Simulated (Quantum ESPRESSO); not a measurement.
Write the native input for Quantum ESPRESSO 7.5 that does the following.

| Property | Result |
| --- | --- |
| Task | single point |
| Functional | PBE |
| Potentials or basis | SSSP 1.3 efficiency PBE |
| Cutoff | 748 eV |
| Density cutoff | 5987 eV |
| k mesh | 9 × 9 × 5 |
| Occupations | fermi-dirac, width 0.05 eV |
| Spin | collinear spin, ferromagnetic start |
| Starting moments | [3.5, 0.0] μB |
| Mixing beta | 0.3 |
| Most SCF iterations | 120 |
| SCF threshold | 4e-10 Ry |

NaTm:

```
Tm Na
1.0
     3.43272    0.00000    0.00000
    -1.71636    2.97282    0.00000
     0.00000    0.00000    6.21960
Tm Na
1 1
Direct
  0.66667 0.33333 0.00000
  0.00000 0.00000 0.50000
```

The cell comes from a database or a generator and needn't be the stable form of this composition.

The input as run:

pw.in

```
&CONTROL
  calculation = 'scf'
  prefix = 'pwscf'
  outdir = './tmp'
  pseudo_dir = './pseudo'
  tprnfor = .true.
  tstress = .true.
  disk_io = 'nowf'
/
&SYSTEM
  ibrav = 0
  nat = 2
  ntyp = 2
  ecutwfc = 55
  ecutrho = 440
  nbnd = 27
  occupations = 'smearing'
  smearing = 'fd'
  degauss = 0.00367493
  nspin = 2
  starting_magnetization(1) = 0.1522
  starting_magnetization(2) = 0
/
&ELECTRONS
  conv_thr = 4d-10
  electron_maxstep = 120
  mixing_beta = 0.3
/
ATOMIC_SPECIES
Tm   168.9342 Tm.paw.z_23.atompaw.wentzcovitch.v1.2.upf
Na    22.9898 na_pbe_v1.5.uspp.F.UPF
CELL_PARAMETERS angstrom
   3.4327216050    0.0000000000    0.0000000000
  -1.7163608025    2.9728241140    0.0000000000
   0.0000000000    0.0000000000    6.2195980000
ATOMIC_POSITIONS crystal
Tm     0.6666666667    0.3333333333    0.0000000000
Na     0.0000000000    0.0000000000    0.5000000000
K_POINTS automatic
9 9 5 0 0 0
```

Potentials or basis: SSSP 1.3 efficiency PBE.

Run with:

```console
$ OMP_NUM_THREADS=1 pw.x -in pw.in > pw.out
```

Results of the run:

```
Pressure                                              : 2.5 GPa
Band gap on the k mesh                                : none (metal or under the smearing width)
Net moment                                            : 1.19 μB per cell
Absolute moment                                       : 1.30 μB per cell
Site moments                                          : Tm +1.23; Na -0.00 μB
Valence electrons inside the program's atomic spheres : Tm 21.50; Na 8.51
```

Caveat: the magnetic or orbital state may not be the lowest; spin-orbit coupling is left out, which moves the levels of the heavy elements; without U or exact exchange the f levels are misplaced, which can close gaps and shift moments and volumes.

It took 5.2 min on 1 thread of Arm Neoverse V2, on a shared host, peak memory 0.76 GiB.
